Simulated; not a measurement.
**TlIO3 (R3m): convergence test of the plane-wave cutoff, by script**

How high a cutoff does TlIO3 (R3m) need? The task is a convergence test of the plane-wave cutoff, for TlIO3 (R3m).

Program: the Python package of the program. Level of theory: DFT PBE, plane waves, PAW. These are calculated values, not measurements.

## (1) The structure

The structure is trigonal, space group R3m (No. 160). The conventional cell has a = 6.302 Å, b = 6.302 Å, c = 7.966 Å, α = 90.00°, β = 90.00°, γ = 120.00°. Tl (site symmetry 3m) is surrounded by 9 O at 2.94 to 3.20 Å. Around I (site symmetry 3m) lie 3 O at 1.82 Å. Around O (site symmetry m) lie 1 I at 1.82 Å.

No structure file is read: the coordinates are typed or built in the script.

## (2) The code

The input, ecut_tlio3.py:

```python
'''Convergence of TlIO3 with the plane-wave cutoff.'''

from dataclasses import dataclass

import dft as az
import matplotlib.pyplot as plt


@dataclass
class Options:
    xc: str = 'pbe'
    kmesh: tuple[int, ...] = (4, 4, 4)
    occupations: str = 'fixed'


opts = Options()

cell = (
    az.Lattice.from_parameters(6.301585, 6.301585, 7.966301, alpha=90, beta=90, gamma=120)
    .space_group(160)
    .atom('Tl', [1 / 3, 2 / 3, 0.675418])
    .atom('I', [1 / 3, 2 / 3, 0.168534])
    .atom('O', [0.627594, 0.813797, 0.275694])
    .primitive()
)

job = (
    cell.calculation()
    .functional(opts.xc)
    .kpoints(*opts.kmesh, center='gamma')
    .occupations(opts.occupations)
)

rows = []
for value in [250, 350, 450, 550, 650]:
    r = job.basis(value).run(threads=1).report
    rows.append((value, r['free_energy_ev'] / len(r['lattice']['sites']), r['n_iterations'], r['n_pw']))

print(' cutoff (eV)   F/atom (eV)    iterations   plane waves')
for row in rows:
    print(f'{str(row[0]):>12s}  {row[1]:12.5f}  {row[2]:12d}  {row[3]:12d}')

# the last row is the reference
for row in rows[:-1]:
    shift = 1000 * (row[1] - rows[-1][1])
    print(f'{row[0]}: {shift:+.2f} meV/atom' + ('  (within 1 meV)' if abs(shift) < 1 else ''))
plt.figure(figsize=(4.5, 3))
plt.plot([str(row[0]) for row in rows], [1000 * (row[1] - rows[-1][1]) for row in rows], 'o-')
plt.xlabel('cutoff (eV)')
plt.ylabel('F - F(last) (meV/atom)')
plt.tight_layout()
plt.savefig('ecut.png', dpi=100)
```

## (3) The calls as engine input

The engine receives this input (first run):

```yaml
crystal:
  lattice:
    a: 6.301585
    b: 6.301585
    c: 7.966301
    alpha: 90.0
    beta: 90.0
    gamma: 120.0
  space_group: 160
  atoms:
    - { symbol: Tl, position: [0.3333333333333333, 0.6666666666666666, 0.675418] }
    - { symbol: I, position: [0.3333333333333333, 0.6666666666666666, 0.168534] }
    - { symbol: O, position: [0.627594, 0.813797, 0.275694] }
  reduce_to_primitive: true
basis:
  ecutwfc: 250.0
kpoints:
  mp_grid:
    grid: [4, 4, 4]
    shift: [0.0, 0.0, 0.0]
hamiltonian:
  xc: pbe
scf:
  occupations:
    method: fixed
```

## (4) Launch

Started as:

```bash
$ python ecut_tlio3.py
```

The program printed:

```text
DeckWarning: basis.ecutwfc = 250 eV is below the records' recommended 420 eV, and the density's cutoff is lower with it unless basis.ecutrho_ratio is high enough to keep the records' density cutoff: compare with a run at a higher cutoff
DeckWarning: basis.ecutrho_ratio 4 (ecutrho = 1000 eV, dense FFT grid 24×24×24): the grid does not resolve the core-correction charge of O (measure 0.08 e/Å^2.5); warned from 0.08. The energy and each atom's force then go with where the atoms sit on the grid: on a 12-atom cubic HfO2 cell under PBE a rigid shift of all atoms moved the force on Hf by 0.18 eV/Å at 0.48, by 0.036 at 0.24 and by 0.007 at 0.11. If this deck is also warned that a cutoff or its ratio is below what is recommended, mend that before anything below. First try basis.xc_grid, which is 1 on this run (the dense grid itself), where it is not refused (2, then 3). Above 1 the core-correction charge is laid on the [...]
DeckWarning: basis.ecutwfc = 350 eV is below the records' recommended 420 eV, and the density's cutoff is lower with it unless basis.ecutrho_ratio is high enough to keep the records' density cutoff: compare with a run at a higher cutoff
 cutoff (eV)   F/atom (eV)    iterations   plane waves
         250   -4129.48021             8           817
         350   -4130.84255             7          1359
         450   -4130.89831             7          1983
         550   -4130.89936             7          2681
         650   -4130.89978             7          3443
250: +1419.57 meV/atom
350: +57.23 meV/atom
450: +1.48 meV/atom
550: +0.42 meV/atom  (within 1 meV)
```

(Warnings from the package without file and line, shortened.)

Wall time 10 s (1 thread of Intel Xeon 6975P-C (Granite Rapids), shared host); peak memory 0.49 GiB.

## (5) What changed from run to run

The engine's inputs for some of the other runs:

Run 2, against run 1:

```diff
@@ -16 +16 @@
-  ecutwfc: 250.0
+  ecutwfc: 350.0
```

Run 4, against run 1:

```diff
@@ -16 +16 @@
-  ecutwfc: 250.0
+  ecutwfc: 550.0
```

Run 5, against run 1:

```diff
@@ -16 +16 @@
-  ecutwfc: 250.0
+  ecutwfc: 650.0
```

Lines on the test bed's own set-up are left out of the output.

## (6) What each run gave

From the records of these 5 runs:

| run | cutoff (eV) | energy from run 5 (meV/atom) | gap on the mesh (eV) | SCF cycles | CPU time (s) |
| --- | --- | --- | --- | --- | --- |
| 1 | 250 | 1419.57 | 2.78 | 8 | 0.91 |
| 2 | 350 | 57.23 | 2.78 | 7 | 1.2 |
| 3 | 450 | 1.48 | 2.78 | 7 | 1.4 |
| 4 | 550 | 0.42 | 2.78 | 7 | 2.2 |
| 5 | 650 | 0.00 | 2.78 | 7 | 2.7 |

## (7) Results

| quantity | value |
| --- | --- |
| runs compared | 5 |
| last run but one, from the last | +0.42 meV/atom |
| within 5 meV/atom of the last run from | 450 |

**Reading.** Runs 1, 2: each has a cutoff under the recommended one, so what rests on them isn't a property of the system. From 550 eV on it stays within 1 meV an atom of the value at 650 eV; the first row (250 eV) is off by 1419.6 meV and the last but one by 0.42 meV. The energy falls steadily, as expected when plane waves are added. Caveats:
- Spin-orbit coupling, which matters for elements this heavy, is left out.
- This cell is a computed structure, which may not be the phase found in nature.
- Shifts are counted from the last row, which is itself no proven limit.
